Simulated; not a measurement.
**InSb: Hf on a In site**

What does Hf on a In site do to the electrons of InSb (F-43m host)? The defect is relaxed in a supercell and its densities are compared with the perfect crystal's.

Computed with an electronic-structure code (DFT PBE, scalar-relativistic, plane waves, PAW, unless a step's input says otherwise).

## Step 1: Starting point

The structure is cubic, space group F-43m (No. 216). The conventional cell has a = 6.478 Å, b = 6.478 Å, c = 6.478 Å, α = 90.00°, β = 90.00°, γ = 90.00°. In (site symmetry -43m) is surrounded by 4 Sb at 2.81 Å. Sb (site symmetry -43m) has 4 In at 2.81 Å in its first shell of neighbours.

As a file:

```xyz
54
Lattice="0.0000 9.7173 9.7173 9.7173 0.0000 9.7173 9.7173 9.7173 0.0000" Properties=species:S:1:pos:R:3 pbc="T T T"
In    0.0000    0.0000    0.0000
In    3.2391    3.2391    0.0000
In    6.4782    6.4782    0.0000
In    3.2391    0.0000    3.2391
In    6.4782    3.2391    3.2391
In    9.7173    6.4782    3.2391
In    6.4782    0.0000    6.4782
In    9.7173    3.2391    6.4782
In   12.9564    6.4782    6.4782
In    0.0000    3.2391    3.2391
In    3.2391    6.4782    3.2391
In    6.4782    9.7173    3.2391
In    3.2391    3.2391    6.4782
In    6.4782    6.4782    6.4782
In    9.7173    9.7173    6.4782
In    6.4782    3.2391    9.7173
In    9.7173    6.4782    9.7173
In   12.9564    9.7173    9.7173
In    0.0000    6.4782    6.4782
In    3.2391    9.7173    6.4782
In    6.4782   12.9564    6.4782
In    3.2391    6.4782    9.7173
In    6.4782    9.7173    9.7173
In    9.7173   12.9564    9.7173
In    6.4782    6.4782   12.9564
In    9.7173    9.7173   12.9564
In   12.9564   12.9564   12.9564
Sb    1.6195    1.6195    1.6195
Sb    4.8586    4.8586    1.6195
Sb    8.0977    8.0977    1.6195
Sb    4.8587    1.6195    4.8586
Sb    8.0978    4.8586    4.8586
Sb   11.3369    8.0977    4.8586
Sb    8.0977    1.6195    8.0977
Sb   11.3369    4.8586    8.0977
Sb   14.5759    8.0977    8.0977
Sb    1.6195    4.8587    4.8587
Sb    4.8586    8.0978    4.8587
Sb    8.0977   11.3369    4.8587
Sb    4.8587    4.8587    8.0978
Sb    8.0978    8.0978    8.0978
Sb   11.3369   11.3369    8.0978
Sb    8.0977    4.8587   11.3369
Sb   11.3369    8.0978   11.3369
Sb   14.5759   11.3369   11.3369
Sb    1.6195    8.0977    8.0977
Sb    4.8586   11.3369    8.0977
Sb    8.0977   14.5759    8.0977
Sb    4.8587    8.0977   11.3369
Sb    8.0978   11.3369   11.3369
Sb   11.3369   14.5759   11.3369
Sb    8.0977    8.0977   14.5759
Sb   11.3369   11.3369   14.5759
Sb   14.5759   14.5759   14.5759
```

The runs take a perfect supercell of 54 atoms; the defect goes to fractional position (0.000, 0.000, 0.000).

## Step 2: The perfect supercell

input.yaml

```yaml
crystal:
  lattice:
    - [0.0, 9.7173, 9.7173]
    - [9.7173, 0.0, 9.7173]
    - [9.7173, 9.7173, 0.0]
  atoms:
    - { symbol: In, position: [0.0, 0.0, 0.0] }
    - { symbol: In, position: [0.0, 0.0, 0.333333] }
    - { symbol: In, position: [0.0, 0.0, 0.666667] }
    - { symbol: In, position: [0.0, 0.333333, 0.0] }
    - { symbol: In, position: [0.0, 0.333333, 0.333333] }
    - { symbol: In, position: [0.0, 0.333333, 0.666667] }
    - { symbol: In, position: [0.0, 0.666667, 0.0] }
    - { symbol: In, position: [0.0, 0.666667, 0.333333] }
    - { symbol: In, position: [0.0, 0.666667, 0.666667] }
    - { symbol: In, position: [0.333333, 0.0, 0.0] }
    - { symbol: In, position: [0.333333, 0.0, 0.333333] }
    - { symbol: In, position: [0.333333, 0.0, 0.666667] }
    - { symbol: In, position: [0.333333, 0.333333, 0.0] }
    - { symbol: In, position: [0.333333, 0.333333, 0.333333] }
    - { symbol: In, position: [0.333333, 0.333333, 0.666667] }
    - { symbol: In, position: [0.333333, 0.666667, 0.0] }
    - { symbol: In, position: [0.333333, 0.666667, 0.333333] }
    - { symbol: In, position: [0.333333, 0.666667, 0.666667] }
    - { symbol: In, position: [0.666667, 0.0, 0.0] }
    - { symbol: In, position: [0.666667, 0.0, 0.333333] }
    - { symbol: In, position: [0.666667, 0.0, 0.666667] }
    - { symbol: In, position: [0.666667, 0.333333, 0.0] }
    - { symbol: In, position: [0.666667, 0.333333, 0.333333] }
    - { symbol: In, position: [0.666667, 0.333333, 0.666667] }
    - { symbol: In, position: [0.666667, 0.666667, 0.0] }
    - { symbol: In, position: [0.666667, 0.666667, 0.333333] }
    - { symbol: In, position: [0.666667, 0.666667, 0.666667] }
    - { symbol: Sb, position: [0.083333, 0.083333, 0.083333] }
    - { symbol: Sb, position: [0.083333, 0.083333, 0.416667] }
    - { symbol: Sb, position: [0.083333, 0.083333, 0.75] }
    - { symbol: Sb, position: [0.083333, 0.416667, 0.083333] }
    - { symbol: Sb, position: [0.083333, 0.416667, 0.416667] }
    - { symbol: Sb, position: [0.083333, 0.416667, 0.75] }
    - { symbol: Sb, position: [0.083333, 0.75, 0.083333] }
    - { symbol: Sb, position: [0.083333, 0.75, 0.416667] }
    - { symbol: Sb, position: [0.083333, 0.75, 0.75] }
    - { symbol: Sb, position: [0.416667, 0.083333, 0.083333] }
    - { symbol: Sb, position: [0.416667, 0.083333, 0.416667] }
    - { symbol: Sb, position: [0.416667, 0.083333, 0.75] }
    - { symbol: Sb, position: [0.416667, 0.416667, 0.083333] }
    - { symbol: Sb, position: [0.416667, 0.416667, 0.416667] }
    - { symbol: Sb, position: [0.416667, 0.416667, 0.75] }
    - { symbol: Sb, position: [0.416667, 0.75, 0.083333] }
    - { symbol: Sb, position: [0.416667, 0.75, 0.416667] }
    - { symbol: Sb, position: [0.416667, 0.75, 0.75] }
    - { symbol: Sb, position: [0.75, 0.083333, 0.083333] }
    - { symbol: Sb, position: [0.75, 0.083333, 0.416667] }
    - { symbol: Sb, position: [0.75, 0.083333, 0.75] }
    - { symbol: Sb, position: [0.75, 0.416667, 0.083333] }
    - { symbol: Sb, position: [0.75, 0.416667, 0.416667] }
    - { symbol: Sb, position: [0.75, 0.416667, 0.75] }
    - { symbol: Sb, position: [0.75, 0.75, 0.083333] }
    - { symbol: Sb, position: [0.75, 0.75, 0.416667] }
    - { symbol: Sb, position: [0.75, 0.75, 0.75] }
basis:
  ecutwfc: 420
  fft_grid_basis: typed
kpoints:
  mp_grid: { grid: [1, 1, 1] }
hamiltonian:
  xc: pbe
  pseudopotentials: { kind: paw }
scf:
  occupations: { method: gaussian, width: 0.05 }
output:
  forces: true
  stress: false
  eigenvalues: true
  bader: false
  write_density: true
  volumetric_format: npy
```

The run is started by

```bash
$ dft run input.yaml --threads 8 --pin off --max-ram 16384MiB --backend cpu --events-out ev --progress --plain --runs-dir out
```

Log, shortened:

```text
Warning: the atoms were moved onto the symmetric positions of the space group found under crystal.symmetry.tolerance 1.0e-5 (fractional; no operation is sought that the atoms, as they stand in a round, miss by more than twice it, and no atom is moved by as much as it), and the run uses [...]
Warning: RAYON_NUM_THREADS=8 ignored (pool sized by the plan → 8); use --threads N
[...]
Pseudopotentials: kind: paw
Pseudopotential: In, paw, valence charge 13, recommended cutoff 420 eV (normal), In.paw
Pseudopotential: Sb, paw, valence charge 15, recommended cutoff 420 eV (normal), Sb.paw
Functional definition: PBE
[...]
Crystal: 54 atoms, lattice volume = 1835.130 Å³
Basis set: ecut = 420 eV, 35749 PW (Γ), exchange–correlation on 192×192×192 points (8 copies of the dense FFT grid, shifted against one another)
[...]
SCF iter   7: F=-326215.719264 eV  HF=-326215.719264 eV  |F-HF|=1.34e-9  |Δ(HF+E_count)|=   2.12e-7  Δρ=8.70e-7  dr2=9.49e-9  ethr=1.32e-11  ⟨swp⟩=14.0  Hψ=2724  notcnv=0
[...]
SCF converged after 7 iterations
Free energy (F): -326215.719264 eV
[...]
E sigma→0 (E₀):  -326215.680699 eV
Entropy (-TS):   -0.077131 eV (-1.428 meV/atom)
Fermi energy:    7.492374 eV
[...]
--- Forces (eV/Å), atoms counted from 1 ---
  atom   1  In     0.00000000    -0.00000000     0.00000000
  atom   2  In     0.00000000     0.00000000     0.00000000
  atom   3  In     0.00000000    -0.00000000     0.00000000
  atom   4  In     0.00000000    -0.00000000     0.00000000
  atom   5  In     0.00000000    -0.00000000     0.00000000
  atom   6  In     0.00000000    -0.00000000     0.00000000
  atom   7  In     0.00000000    -0.00000000     0.00000000
  atom   8  In     0.00000000    -0.00000000     0.00000000
[...]
--- Band table (eV) ---
[...]
```

Run time: 9.4 s. Hardware: 8 threads of Arm Neoverse V2, shared host; peak memory 2.6 GiB.

## Step 3: Relaxing the defect cell

Atoms within 3.2 Å of the site are nudged at random by about 0.03 Å, and the nearest get small starting moments, so that symmetry and spin can break.

input.yaml: that of step 2 with these lines changed.

```diff
@@ -6,3 +6,3 @@
   atoms:
-    - { symbol: In, position: [0.0, 0.0, 0.0] }
+    - { symbol: Hf, position: [0.0026897244, -0.0013297796, 0.0007517516], spin: 0.5 }
     - { symbol: In, position: [0.0, 0.0, 0.333333] }
@@ -33,5 +33,5 @@
     - { symbol: In, position: [0.666667, 0.666667, 0.666667] }
-    - { symbol: Sb, position: [0.083333, 0.083333, 0.083333] }
+    - { symbol: Sb, position: [0.0841788492, 0.0856090598, 0.0827552856], spin: 0.5 }
     - { symbol: Sb, position: [0.083333, 0.083333, 0.416667] }
-    - { symbol: Sb, position: [0.083333, 0.083333, 0.75] }
+    - { symbol: Sb, position: [0.083183168, 0.0816893936, 0.7492379833], spin: 0.5 }
     - { symbol: Sb, position: [0.083333, 0.416667, 0.083333] }
@@ -39,3 +39,3 @@
     - { symbol: Sb, position: [0.083333, 0.416667, 0.75] }
-    - { symbol: Sb, position: [0.083333, 0.75, 0.083333] }
+    - { symbol: Sb, position: [0.08578498, 0.7461696669, 0.082983979], spin: 0.5 }
     - { symbol: Sb, position: [0.083333, 0.75, 0.416667] }
@@ -51,3 +51,3 @@
     - { symbol: Sb, position: [0.416667, 0.75, 0.75] }
-    - { symbol: Sb, position: [0.75, 0.083333, 0.083333] }
+    - { symbol: Sb, position: [0.7539272032, 0.085212404, 0.0830887167], spin: 0.5 }
     - { symbol: Sb, position: [0.75, 0.083333, 0.416667] }
@@ -60,2 +60,4 @@
     - { symbol: Sb, position: [0.75, 0.75, 0.75] }
+magnetization:
+  spin_polarized: true
 basis:
@@ -73,5 +75,10 @@
   stress: false
-  eigenvalues: true
+  eigenvalues: false
   bader: false
-  write_density: true
+  write_density: false
   volumetric_format: npy
+  populations: true
+relax:
+  adjacent_minimum: "off"
+  max_steps: 30
+  f_tol: 0.05
```

The run is started by

```bash
$ dft run input.yaml --threads 8 --pin off --max-ram 16384MiB --backend cpu --events-out ev --progress --plain --runs-dir out
```

Log:

```text
settings of this run that can trade accuracy for cost: output.eigenvalues: false. Do not mix this run's numbers with those of runs without the same settings; the input reference describes each key
Warning: RAYON_NUM_THREADS=8 ignored (pool sized by the plan → 8); use --threads N
Engine: dft, aarch64-unknown-linux-gnu
Pseudopotentials: kind: paw
Pseudopotential: Hf, paw, valence charge 26, recommended cutoff 420 eV (normal), Hf.paw
Pseudopotential: In, paw, valence charge 13, recommended cutoff 420 eV (normal), In.paw
Pseudopotential: Sb, paw, valence charge 15, recommended cutoff 420 eV (normal), Sb.paw
Functional definition: PBE
  parameter kappa = 0.804
  parameter beta = 0.06672455060314922
  exchange = pbe_x(kappa = kappa, mu = beta*pi^2/3)
  correlation = pbe_c(beta = beta)
Crystal: 54 atoms, lattice volume = 1835.130 Å³
Basis set: ecut = 420 eV, 35749 PW (Γ), exchange–correlation on 192×192×192 points (8 copies of the dense FFT grid, shifted against one another)
Bands: 463, of which v1, the nominal top of the filled ones, is band 385 counted from 1 (384 counted from 0)
Symmetry: 1 space group operations
Space group: P1 (ITA 1), of the structure as read, at distance tolerance 1.2e-4 Å
Magnetic group: BNS 1.1 (UNI 1), of the structure as read, at distance tolerance 1.2e-4 Å
k-points: 1
Non-local potential: Hf, projectors of the file, l = 0: 3, l = 1: 2, l = 2: 2, l = 3: 3
Non-local potential: In, projectors of the file, l = 0: 2, l = 1: 2, l = 2: 2, l = 3: 2
Non-local potential: Sb, projectors of the file, l = 0: 2, l = 1: 2, l = 2: 2, l = 3: 2
PAW form: soft (Blöchl's): semilocal exchange-correlation on the pseudo side does not see the compensation charge
PAW one-centre angular grid: Hf, 590 points (default); XC on 64 Gauss nodes
PAW one-centre angular grid: In, 590 points (default); XC on 64 Gauss nodes
PAW one-centre angular grid: Sb, 590 points (default); XC on 64 Gauss nodes
Initial density: superposition of atomic densities (chi_scale 0.1, normalization cell, long waves kept (reshape's long-wave potential 0.27 eV rms))
Starting moments: Σ|m| = 2.5 μB on 5 of 54 sites
Initial wavefunctions: pseudopotential atomic-orbital guess
Functional: x = pbe(κ = 0.804, μ = 0.2195149727645171), c = pbe(β = 0.06672455060314922)
SCF iter   1: F=—  HF=-336344.409967 eV  |F-HF|=—  |Δ(HF+E_count)|=         —  Δρ=1.80e-2 (↑1.80e-2 ↓1.77e-2)  dr2=1.11e2  dr2_m=5.24e-2  M=2.402 μB ∫|m|=2.404 μB  β_m=0.30  ethr=3.10e-3  ⟨swp⟩=6.0  Hψ=3356  notcnv=0  defer=72
Mixer restart at iter 1: flushing history
preconditioner: auto → Kerker (q_TF=auto, 2.360 Å⁻¹)  [metal: Δε(μ)=0.013 eV  Ē_g=12.636 eV  σ=0.050 eV  W_gap=0.14  n_scr=410 (ndim 8)  ℏωp=18.9 eV  f_vac=0.016  D(μ)=91.92/eV (n_scr^D=868)]
spin=Collinear: Kerker preconditioning applied to the charge; magnetization (m = ρ↑ − ρ↓) channel mixes plain (no charge-response kernel on spin).
SCF iter   2: F=—  HF=-336343.255333 eV  |F-HF|=—  |Δ(HF+E_count)|=    1.15e0  Δρ=1.31e-2 (↑1.31e-2 ↓1.24e-2)  dr2=5.92e1  dr2_m=5.41e-2  M=2.928 μB ∫|m|=2.929 μB  β_m=0.59  ethr=3.10e-3  ⟨swp⟩=3.0  Hψ=1858  notcnv=0  defer=125
SCF iter   3: F=—  HF=-336339.265820 eV  |F-HF|=—  |Δ(HF+E_count)|=    3.99e0  Δρ=4.49e-3 (↑4.24e-3 ↓4.49e-3)  dr2=6.28e0  dr2_m=2.29e-2  M=2.197 μB ∫|m|=2.326 μB  β_m=0.53  ethr=3.10e-3  ⟨swp⟩=4.0  Hψ=1457  notcnv=0  defer=138
SCF iter   4: F=—  HF=-336338.353968 eV  |F-HF|=—  |Δ(HF+E_count)|=   9.12e-1  Δρ=5.20e-3 (↑5.20e-3 ↓3.10e-3)  dr2=2.85e0  dr2_m=9.14e-2  M=0.867 μB ∫|m|=1.365 μB  β_m=0.77  ethr=8.17e-4  ⟨swp⟩=5.0  Hψ=2012  notcnv=0  defer=137
SCF iter   5: F=—  HF=-336339.480310 eV  |F-HF|=—  |Δ(HF+E_count)|=    1.13e0  Δρ=2.02e-3 (↑1.77e-3 ↓2.02e-3)  dr2=6.68e-1  dr2_m=1.27e-2  M=0.250 μB ∫|m|=0.417 μB  β_m=0.78  ethr=3.71e-4  ⟨swp⟩=3.5  Hψ=1724  notcnv=0  defer=137
SCF iter   6: F=—  HF=-336339.357154 eV  |F-HF|=—  |Δ(HF+E_count)|=   1.23e-1  Δρ=1.47e-3 (↑1.47e-3 ↓1.03e-3)  dr2=3.19e-1  dr2_m=1.66e-2  M=-0.106 μB ∫|m|=0.245 μB  β_m=0.89  ethr=8.69e-5  ⟨swp⟩=2.0  Hψ=1783  notcnv=0  defer=138
[... 127 lines left out ...]
    - { symbol: Sb, position: [0.08265657998000608, 0.08202839845827836, 0.08185401798883135] }
    - { symbol: Sb, position: [0.08248003346435583, 0.08240520843019188, 0.4174521807456173] }
    - { symbol: Sb, position: [0.08216665605024849, 0.08175583200186383, 0.7541456486970624] }
    - { symbol: Sb, position: [0.08248356121172357, 0.41758329977287384, 0.08236630927127431] }
    - { symbol: Sb, position: [0.08243539761318275, 0.41736016341748294, 0.41769506636539144] }
    - { symbol: Sb, position: [0.08421169523193933, 0.4168428841602581, 0.7494215950781099] }
    - { symbol: Sb, position: [0.08233463383159967, 0.7535314820071475, 0.08218825024486615] }
    - { symbol: Sb, position: [0.08422231199764352, 0.749440121705492, 0.41681697684552654] }
    - { symbol: Sb, position: [0.08420021994147758, 0.7494949975986065, 0.7493672423164983] }
    - { symbol: Sb, position: [0.41812817378627354, 0.08248279721413132, 0.08236519759320104] }
    - { symbol: Sb, position: [0.41773555430163833, 0.08239732939087627, 0.41752002333308896] }
    - { symbol: Sb, position: [0.4171214216665536, 0.08421836773968788, 0.749371650328547] }
    - { symbol: Sb, position: [0.4178267015490785, 0.4174752174461288, 0.08240690092447622] }
    - { symbol: Sb, position: [0.4163786145073839, 0.4164310998842429, 0.41637107548647584] }
    - { symbol: Sb, position: [0.4163657011046266, 0.41647343824581523, 0.7507668195735533] }
    - { symbol: Sb, position: [0.417114967984122, 0.7494803650520023, 0.08418208810867] }
    - { symbol: Sb, position: [0.4163531559940665, 0.7508732942916121, 0.4163923748412558] }
    - { symbol: Sb, position: [0.417041365250052, 0.7494269961329127, 0.7494093773096603] }
    - { symbol: Sb, position: [0.7552930554340561, 0.08171368879930208, 0.08179966509396608] }
    - { symbol: Sb, position: [0.7495005668731602, 0.08417137133279556, 0.4168708447443894] }
    - { symbol: Sb, position: [0.7496176694310455, 0.08423046870727019, 0.7494450221112787] }
    - { symbol: Sb, position: [0.7494998234505184, 0.41696704733394907, 0.08412853957901112] }
    - { symbol: Sb, position: [0.7507118171749569, 0.41643020333832936, 0.41636745093604355] }
    - { symbol: Sb, position: [0.7494674758538908, 0.41682642124855707, 0.7495045939632299] }
    - { symbol: Sb, position: [0.7495899902004577, 0.749612349304442, 0.08419230115282472] }
    - { symbol: Sb, position: [0.7494441371988395, 0.7494471036643723, 0.4168857453696323] }
    - { symbol: Sb, position: [0.7500936524729752, 0.7499931798768148, 0.7499874717765052] }
--- Löwdin populations: 54 sites ---
  site symbol       q [e]    m [muB]
     0     Hf     25.4629    -0.0000
     1     In     12.9921     0.0000
     2     In     12.9919     0.0000
     3     In     12.9922     0.0000
     4     In     12.9973    -0.0000
     5     In     12.9919     0.0000
     6     In     12.9921     0.0000
     7     In     12.9921     0.0000
     8     In     12.9945     0.0000
     9     In     12.9921     0.0000
    10     In     12.9973    -0.0000
    11     In     12.9918     0.0000
    12     In     12.9973    -0.0000
    13     In     12.9973    -0.0000
    14     In     12.9939    -0.0000
    15     In     12.9921     0.0000
    16     In     12.9939    -0.0000
    17     In     12.9939    -0.0000
    18     In     12.9915     0.0000
    19     In     12.9914     0.0000
    20     In     12.9944     0.0000
    21     In     12.9914     0.0000
    22     In     12.9939    -0.0000
    23     In     12.9939    -0.0000
    24     In     12.9944     0.0000
    25     In     12.9939    -0.0000
    26     In     12.9944     0.0000
    27     Sb     15.0856    -0.0000
    28     Sb     14.9630    -0.0000
    29     Sb     15.0854    -0.0000
    30     Sb     14.9627    -0.0000
    31     Sb     14.9629    -0.0000
    32     Sb     14.9680    -0.0000
    33     Sb     15.0858    -0.0000
    34     Sb     14.9679    -0.0000
    35     Sb     14.9680    -0.0000
    36     Sb     14.9633    -0.0000
    37     Sb     14.9635    -0.0000
    38     Sb     14.9680    -0.0000
    39     Sb     14.9632    -0.0000
    40     Sb     14.9741    -0.0000
    41     Sb     14.9741    -0.0000
    42     Sb     14.9680    -0.0000
    43     Sb     14.9741    -0.0000
    44     Sb     14.9680    -0.0000
    45     Sb     15.0850     0.0000
    46     Sb     14.9681    -0.0000
    47     Sb     14.9681    -0.0000
    48     Sb     14.9680    -0.0000
    49     Sb     14.9741    -0.0000
    50     Sb     14.9680    -0.0000
    51     Sb     14.9680    -0.0000
    52     Sb     14.9680    -0.0000
    53     Sb     14.9745    -0.0000
  spilling = 0.001426 (of n_electrons = 769.000000)
settings of this run that can trade accuracy for cost: output.eigenvalues: false. Do not mix this run's numbers with those of runs without the same settings; the input reference describes each key
```

Run time: 96 s. Hardware: 8 threads of Arm Neoverse V2, shared host; peak memory 4.5 GiB.

```csv
step,energy from step 1 (eV),largest force component (eV/Å)
1,0.000,0.545
2,0.220,1.015
3,-0.121,0.051
4,-0.122,0.008
```

(Part 1 of 3 ends here.)
